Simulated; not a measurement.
# WS2: Zn on a W site

Aim: put Zn on a W site into a supercell of WS2 (P3m1 host), relax it, and see where its spin, its levels and any extra charge sit.

Program: an electronic-structure code. Level of theory: DFT PBE, scalar-relativistic, plane waves, PAW. These are calculated values, not measurements.

## (1) Starting point

Symmetry: P3m1, No. 156, trigonal system. Conventional cell: a = 3.183 Å, b = 3.183 Å, c = 28.532 Å, α = 90.00°, β = 90.00°, γ = 120.00°. Around W (site symmetry 3m) lie 6 S at 2.41 Å. Around S (site symmetry 3m) lie 3 W at 2.41 Å. Only part of the 9 independent sites is listed.

Structure file:

```
CELL_PARAMETERS angstrom
-3.18295 -5.51304 0.00000
3.18295 -5.51304 0.00000
-1.59148 -2.75652 28.53222
ATOMIC_POSITIONS crystal
W 0.83702 0.66667 0.65929
W 0.33702 0.66667 0.65929
W 0.83702 0.16667 0.65929
W 0.33702 0.16667 0.65929
W 0.89057 0.33333 0.88553
W 0.39057 0.33333 0.88553
W 0.89057 0.83333 0.88553
W 0.39057 0.83333 0.88553
W 0.61615 0.33333 0.43436
W 0.11615 0.33333 0.43436
W 0.61615 0.83333 0.43436
W 0.11615 0.83333 0.43436
S 0.69657 0.66667 0.94019
S 0.19657 0.66667 0.94019
S 0.69657 0.16667 0.94019
S 0.19657 0.16667 0.94019
S 0.92215 0.66667 0.48903
S 0.42215 0.66667 0.48903
S 0.92215 0.16667 0.48903
S 0.42215 0.16667 0.48903
S 0.97636 0.33333 0.71395
S 0.47636 0.33333 0.71395
S 0.97636 0.83333 0.71395
S 0.47636 0.83333 0.71395
S 0.75124 0.66667 0.83085
S 0.25124 0.66667 0.83085
S 0.75124 0.16667 0.83085
S 0.25124 0.16667 0.83085
S 0.97681 0.66667 0.37971
S 0.47681 0.66667 0.37971
S 0.97681 0.16667 0.37971
S 0.47681 0.16667 0.37971
S 0.53102 0.33333 0.60462
S 0.03102 0.33333 0.60462
S 0.53102 0.83333 0.60462
S 0.03102 0.83333 0.60462
```

The runs take a perfect supercell of 36 atoms; the defect goes to fractional position (0.837, 0.667, 0.659).

## (2) The perfect supercell

input.yaml

```yaml
crystal:
  lattice:
    - [-3.182954, -5.513038, 0.0]
    - [3.182954, -5.513038, 0.0]
    - [-1.591477, -2.756519, 28.532218]
  atoms:
    - { symbol: W, position: [0.837023, 0.666667, 0.659287] }
    - { symbol: W, position: [0.337023, 0.666667, 0.659287] }
    - { symbol: W, position: [0.837023, 0.166667, 0.659287] }
    - { symbol: W, position: [0.337023, 0.166667, 0.659287] }
    - { symbol: W, position: [0.890566, 0.333334, 0.885534] }
    - { symbol: W, position: [0.390566, 0.333334, 0.885534] }
    - { symbol: W, position: [0.890566, 0.833334, 0.885534] }
    - { symbol: W, position: [0.390566, 0.833334, 0.885534] }
    - { symbol: W, position: [0.616152, 0.333334, 0.434362] }
    - { symbol: W, position: [0.116152, 0.333334, 0.434362] }
    - { symbol: W, position: [0.616152, 0.833334, 0.434362] }
    - { symbol: W, position: [0.116152, 0.833334, 0.434362] }
    - { symbol: S, position: [0.696574, 0.666666, 0.940186] }
    - { symbol: S, position: [0.196574, 0.666666, 0.940186] }
    - { symbol: S, position: [0.696574, 0.166666, 0.940186] }
    - { symbol: S, position: [0.196574, 0.166666, 0.940186] }
    - { symbol: S, position: [0.922151, 0.666667, 0.489031] }
    - { symbol: S, position: [0.422151, 0.666667, 0.489031] }
    - { symbol: S, position: [0.922151, 0.166667, 0.489031] }
    - { symbol: S, position: [0.422151, 0.166667, 0.489031] }
    - { symbol: S, position: [0.976357, 0.333334, 0.713952] }
    - { symbol: S, position: [0.476357, 0.333334, 0.713952] }
    - { symbol: S, position: [0.976357, 0.833334, 0.713952] }
    - { symbol: S, position: [0.476357, 0.833334, 0.713952] }
    - { symbol: S, position: [0.751243, 0.666666, 0.830848] }
    - { symbol: S, position: [0.251243, 0.666666, 0.830848] }
    - { symbol: S, position: [0.751243, 0.166666, 0.830848] }
    - { symbol: S, position: [0.251243, 0.166666, 0.830848] }
    - { symbol: S, position: [0.976812, 0.666666, 0.37971] }
    - { symbol: S, position: [0.476812, 0.666666, 0.37971] }
    - { symbol: S, position: [0.976812, 0.166666, 0.37971] }
    - { symbol: S, position: [0.476812, 0.166666, 0.37971] }
    - { symbol: S, position: [0.531021, 0.333333, 0.604625] }
    - { symbol: S, position: [0.031021, 0.333333, 0.604625] }
    - { symbol: S, position: [0.531021, 0.833333, 0.604625] }
    - { symbol: S, position: [0.031021, 0.833333, 0.604625] }
basis:
  ecutwfc: 420
  fft_grid_basis: typed
kpoints:
  mp_grid: { grid: [2, 2, 2] }
hamiltonian:
  xc: pbe
  pseudopotentials: { kind: paw }
scf:
  occupations: { method: gaussian, width: 0.05 }
output:
  forces: true
  stress: false
  eigenvalues: true
  bader: false
  write_density: true
  volumetric_format: npy
```

Run with:

```sh
> dft run input.yaml --threads 4 --pin off --max-ram 10240MiB --backend cpu --events-out ev --progress --plain --runs-dir out
```

Output, cut to the lines that bear on the results:

```text
Warning: RAYON_NUM_THREADS=4 ignored (pool sized by the plan → 4); use --threads N
[...]
Pseudopotentials: kind: paw
Pseudopotential: W, paw, valence charge 14, recommended cutoff 420 eV (normal), W.paw
Pseudopotential: S, paw, valence charge 6, recommended cutoff 420 eV (normal), S.paw
Functional definition: PBE
[...]
Crystal: 36 atoms, lattice volume = 1001.352 Å³
Basis set: ecut = 420 eV, 19635 PW (Γ), exchange–correlation on 90×90×384 points (8 copies of the dense FFT grid, shifted against one another)
Bands: 192, of which v1, the nominal top of the filled ones, is band 156 counted from 1 (155 counted from 0)
Symmetry: 8 space group operations
Space group: P3m1 (ITA 156), of the structure as read, at distance tolerance 1.0e-4 Å
[...]
SCF iter   9: F=-146297.727637 eV  HF=-146297.727637 eV  |F-HF|=8.55e-8  |Δ(HF+E_count)|=   1.68e-8  Δρ=1.28e-6  dr2=9.47e-8  ethr=3.21e-11  ⟨swp⟩=12.8  Hψ=5016  notcnv=0
[...]
SCF converged after 9 iterations
Free energy (F): -146297.727637 eV
[...]
E sigma→0 (E₀):  -146297.727637 eV
Fermi energy:    6.298864 eV
[...]
--- Forces (eV/Å), atoms counted from 1 ---
  atom   1  W     -0.00001840     0.00001062     0.00374297
  atom   2  W     -0.00001840     0.00001062     0.00374297
  atom   3  W     -0.00001840     0.00001062     0.00374297
  atom   4  W     -0.00001840     0.00001062     0.00374297
  atom   5  W     -0.00013730     0.00007927     0.00905720
  atom   6  W     -0.00013730     0.00007927     0.00905720
  atom   7  W     -0.00013730     0.00007927     0.00905720
  atom   8  W     -0.00013730     0.00007927     0.00905720
[...]
--- Band table (eV; the first three rows and the last of 6) ---
[...]
```

It took 5.6 s on 4 threads of AMD EPYC 9R45 (Zen 5), shared host; peak memory 4 GiB.

(Part 1 of 4 ends here.)
